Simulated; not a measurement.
# TaGa3: response to strain, displacements and fields

This session takes TaGa3 and sets out to get the zone-centre modes, read the electric field gradients at the nuclei and compute the elastic constants.

Method: DFT LDA, scalar-relativistic, plane waves, PAW.

2 further runs of the same task are left out: 2 set aside as unsound or not needed.

### Step 1. The structure to begin with

The structure is tetragonal, space group I4/mmm (No. 139). Conventional cell: a = 3.739 Å, b = 3.739 Å, c = 8.573 Å, α = 90.00°, β = 90.00°, γ = 90.00°. Ta (site symmetry 4/mmm) is surrounded by 12 Ga at 2.64 to 2.84 Å. Ga (site symmetry -4m2) has 8 Ga at 2.64 to 2.84 Å and 4 Ta at 2.84 Å in its first shell of neighbours. Ga (site symmetry 4/mmm) is surrounded by 4 Ta at 2.64 Å and 8 Ga at 2.84 Å.

As a file:

```
Ta Ga
1.0
    -1.86967    1.86967    4.28648
     1.86967   -1.86967    4.28648
     1.86967    1.86967   -4.28648
Ta Ga
1 3
Direct
  0.00000 0.00000 0.00000
  0.75000 0.25000 0.50000
  0.25000 0.75000 0.50000
  0.50000 0.50000 0.00000
```

It is the result of an earlier relaxation at this level (volume 14.98 Å³/atom; gap on the mesh: none (metal)).

### Step 2. Zone-centre modes

Contents of input.yaml:

```yaml
crystal:
  lattice:
    - [-1.8696664437, 1.8696664437, 4.2864802791]
    - [1.8696664437, -1.8696664437, 4.2864802791]
    - [1.8696664437, 1.8696664437, -4.2864802791]
  atoms:
    - { symbol: Ta, position: [0.0, 0.0, 0.0] }
    - { symbol: Ga, position: [0.75, 0.25, 0.5] }
    - { symbol: Ga, position: [0.25, 0.75, 0.5] }
    - { symbol: Ga, position: [0.5, 0.5, 0.0] }
basis:
  ecutwfc: 420
kpoints:
  mp_grid: { grid: [16, 16, 16] }
hamiltonian:
  xc: lda
scf:
  occupations: { method: fermi_dirac, width: 0.15 }
output:
  eigenvalues: true
phonons:
  method: dfpt
  eigenvectors: true
```

Launch:

```
$ dft run input.yaml --threads 1 --pin off --max-ram 3072MiB --backend cpu --events-out ev --progress --plain --runs-dir out
```

The log of the run:

```text
Warning: RAYON_NUM_THREADS=1 ignored (pool sized by the plan → 1); use --threads N
band count auto-derived: 33 (N_el = 52.0; filled up to band 26; 32 by the electrons, moments and atoms)
zone centre: on kpoints.mp_grid the ground state, and the responses unless they are solved on pairs of k-points, stand on 621 of the mesh's 4096 k-points, reduced under 4 symmetry operations, with k and −k counted as one. Each operation leaves every solved displacement unchanged or reverses it
Engine: dft, aarch64-unknown-linux-gnu
Pseudopotentials: kind: paw
Pseudopotential: Ta, paw, valence charge 13, recommended cutoff 420 eV (normal), Ta.paw
Pseudopotential: Ga, paw, valence charge 13, recommended cutoff 420 eV (normal), Ga.paw
Functional definition: SPW92
  exchange = slater_x
  correlation = pw_c
Crystal: 4 atoms, lattice volume = 59.936 Å³
Basis set: ecut = 420 eV, 1195 PW (Γ), exchange–correlation on 72×72×72 points (8 copies of the dense FFT grid, shifted against one another)
Bands: 33, of which v1, the nominal top of the filled ones, is band 26 counted from 1 (25 counted from 0)
Symmetry: 16 space group operations
k-points: 621 of 4096 (irreducible under 4 space group operations, time reversal used)
Non-local potential: Ta, projectors of the file, l = 0: 3, l = 1: 2, l = 2: 2, l = 3: 1
Non-local potential: Ga, projectors of the file, l = 0: 2, l = 1: 2, l = 2: 3, l = 3: 1
PAW form: soft (Blöchl's): semilocal exchange-correlation on the pseudo side does not see the compensation charge
PAW frozen core: Ta, regenerated for the run's functional, and the local potential with it (the file was generated under x = pbe(κ = 0.804, μ = 0.2195149727645171), c = pbe(β = 0.06672455060314922))
PAW frozen core: Ga, regenerated for the run's functional, and the local potential with it (the file was generated under x = pbe(κ = 0.804, μ = 0.2195149727645171), c = pbe(β = 0.06672455060314922))
PAW one-centre angular grid: Ta, 590 points (default); XC on 64 Gauss nodes
PAW one-centre angular grid: Ga, 590 points (default); XC on 64 Gauss nodes
Initial density: superposition of atomic densities (neutral atoms: chi_scale 0, normalization atom), corrected by the library's trained network
Initial wavefunctions: pseudopotential atomic-orbital guess
Functional: x = slater, c = lda
SCF iter   1: F=—  HF=-20804.531228 eV  |F-HF|=—  |Δ(HF+E_count)|=         —  Δρ=6.04e-3  dr2=1.52e-2  ethr=1.77e-3  ⟨swp⟩=5.3  Hψ=90665  notcnv=0
preconditioner: auto → Kerker (q_TF=auto, 2.664 Å⁻¹)  [metal: Δε(μ)=0.018 eV  Ē_g=15.328 eV  σ=0.150 eV  W_gap=0.03  n_scr=14 (ndim 8)  ℏωp=31.8 eV  f_vac=0.000  D(μ)=0.86/eV (n_scr^D=2)]
SCF iter   2: F=—  HF=-20804.527543 eV  |F-HF|=—  |Δ(HF+E_count)|=   3.69e-3  Δρ=2.63e-3  dr2=3.10e-3  ethr=2.92e-5  ⟨swp⟩=2.0  Hψ=35045  notcnv=0
SCF iter   3: F=—  HF=-20804.526913 eV  |F-HF|=—  |Δ(HF+E_count)|=   6.29e-4  Δρ=1.63e-3  dr2=1.10e-3  ethr=5.96e-6  ⟨swp⟩=2.1  Hψ=27882  notcnv=0
SCF iter   4: F=—  HF=-20804.526658 eV  |F-HF|=—  |Δ(HF+E_count)|=   2.56e-4  Δρ=2.36e-4  dr2=4.53e-5  ethr=2.12e-6  ⟨swp⟩=2.2  Hψ=25623  notcnv=0
SCF iter   5: F=—  HF=-20804.526643 eV  |F-HF|=—  |Δ(HF+E_count)|=   1.47e-5  Δρ=4.69e-5  dr2=1.66e-6  ethr=8.72e-8  ⟨swp⟩=2.0  Hψ=31858  notcnv=0
SCF iter   6: F=—  HF=-20804.526644 eV  |F-HF|=—  |Δ(HF+E_count)|=   6.04e-7  Δρ=1.82e-5  dr2=1.14e-7  ethr=3.18e-9  ⟨swp⟩=2.0  Hψ=34245  notcnv=0
SCF iter   7: F=—  HF=-20804.526644 eV  |F-HF|=—  |Δ(HF+E_count)|=   5.92e-8  Δρ=1.21e-5  dr2=6.41e-8  ethr=2.19e-10  ⟨swp⟩=2.0  Hψ=34126  notcnv=0
SCF iter   8: F=—  HF=-20804.526644 eV  |F-HF|=—  |Δ(HF+E_count)|=   8.89e-8  Δρ=1.90e-6  dr2=2.63e-9  ethr=1.23e-10  ⟨swp⟩=2.0  Hψ=33989  notcnv=0
SCF iter   9: F=—  HF=-20804.526644 eV  |F-HF|=—  |Δ(HF+E_count)|=  1.89e-10  Δρ=4.71e-7  dr2=2.38e-10  ethr=5.06e-12  ⟨swp⟩=2.0  Hψ=32430  notcnv=0
SCF iter  10: F=-20804.526644 eV  HF=-20804.526644 eV  |F-HF|=3.64e-12  |Δ(HF+E_count)|=  9.46e-11  Δρ=9.90e-8  dr2=7.56e-12  ethr=1.00e-12  ⟨swp⟩=4.3  Hψ=104893  notcnv=0
SCF 1 converged in 10 iterations: F = -20804.526644 eV  dr2 = 7.56e-12
DFPT response loops at Γ: preconditioner auto → Kerker (q_TF=auto, 2.664 Å⁻¹) (partly filled bands, converged f_vac=0.000); β = 1.00, the filter's whole step (`scf.mixing.beta` (0.50) is not read by the response loops under this deck's `scf.mixing.preconditioner`; to damp them name `kerker` or `kerker_dos`, under which they read `scf.mixing.beta`, and type it under 1.00, their step now; both keys bind the ground state too); Broyden in place of MSR1
the response loops of the zone centre start from zero, take more passes and end by a threshold: the memory limit or budget leaves too little room for the subspace of the ground state's own states beside the solves, or none could be made (phonons.method)
```


It was stopped at the time limit.

### Step 3. Electric field gradients at the nuclei

Changes to input.yaml since step 2:

```diff
@@ -19,5 +19,11 @@
 output:
+  forces: true
+  stress: true
   eigenvalues: true
-phonons:
-  method: dfpt
-  eigenvectors: true
+  efg: {}
+checkpoint:
+  read: start.run
+  write: ck
+  compress: false
+  write_wavefunctions: false
+  write_every: 100000
```

Launch:

```
$ dft run input.yaml --threads 1 --pin off --max-ram 3072MiB --backend cpu --events-out ev --progress --plain --runs-dir out
```

The log of the run, shortened:

```text
Warning: RAYON_NUM_THREADS=1 ignored (pool sized by the plan → 1); use --threads N
band count auto-derived: 33 (N_el = 52.0; filled up to band 26; 32 by the electrons, moments and atoms)
Ta: output.efg is read without spin–orbit coupling, which moves field gradients at and beside such atoms by some per cent and up to a factor of two; PAW files take it under magnetization.noncollinear and magnetization.spin_orbit
[...]
Pseudopotentials: kind: paw
Pseudopotential: Ta, paw, valence charge 13, recommended cutoff 420 eV (normal), Ta.paw
Pseudopotential: Ga, paw, valence charge 13, recommended cutoff 420 eV (normal), Ga.paw
Functional definition: SPW92
[...]
Crystal: 4 atoms, lattice volume = 59.936 Å³
Basis set: ecut = 420 eV, 1195 PW (Γ)
Bands: 33, of which v1, the nominal top of the filled ones, is band 26 counted from 1 (25 counted from 0)
Symmetry: 16 space group operations
[...]
  atom   3  Ga     0.00000000    -0.00000000     0.00000000
  atom   4  Ga     0.00000000     0.00000000     0.00000000
[...]
--- Stress (GPa, compression-positive) ---
        0.005076       0.000000       0.000000
        0.000000       0.005076      -0.000000
        0.000000      -0.000000      -0.003671
  P = ⅓ Tr σ = 0.0022 GPa (0.022 kbar)
--- PAW observables at the nuclei: V_zz in 10²¹ V/m², potentials from the cell's mean, atoms counted from 1 ---
  atom   1  Ta V_zz =   -15.720494   η = 0.0000   by run symmetry: allowed
            electrostatic potential = -14495.512294 V   contact ρ = none
  atom   2  Ga V_zz =    -2.427867   η = 0.0000   by run symmetry: allowed
            electrostatic potential = -4140.670902 V   contact ρ = none
  atom   3  Ga V_zz =    -2.427867   η = 0.0000   by run symmetry: allowed
            electrostatic potential = -4140.670902 V   contact ρ = none
  atom   4  Ga V_zz =   +13.587520   η = 0.0000   by run symmetry: allowed
            electrostatic potential = -4140.665644 V   contact ρ = none
--- Band table (eV; the first three rows and the last of 349) ---
[...]
```

Run time: 30 s. Hardware: 1 thread of Arm Neoverse V2, shared host; peak memory 0.75 GiB.

One row a distinct site:

| atom | V_zz (10²¹ V/m²) | η |
| --- | --- | --- |
| Ta1 | -15.72 | 0.00 |
| Ga2 | -2.43 | 0.00 |
| Ga4 | 13.59 | 0.00 |

[end of part 1 of 2]
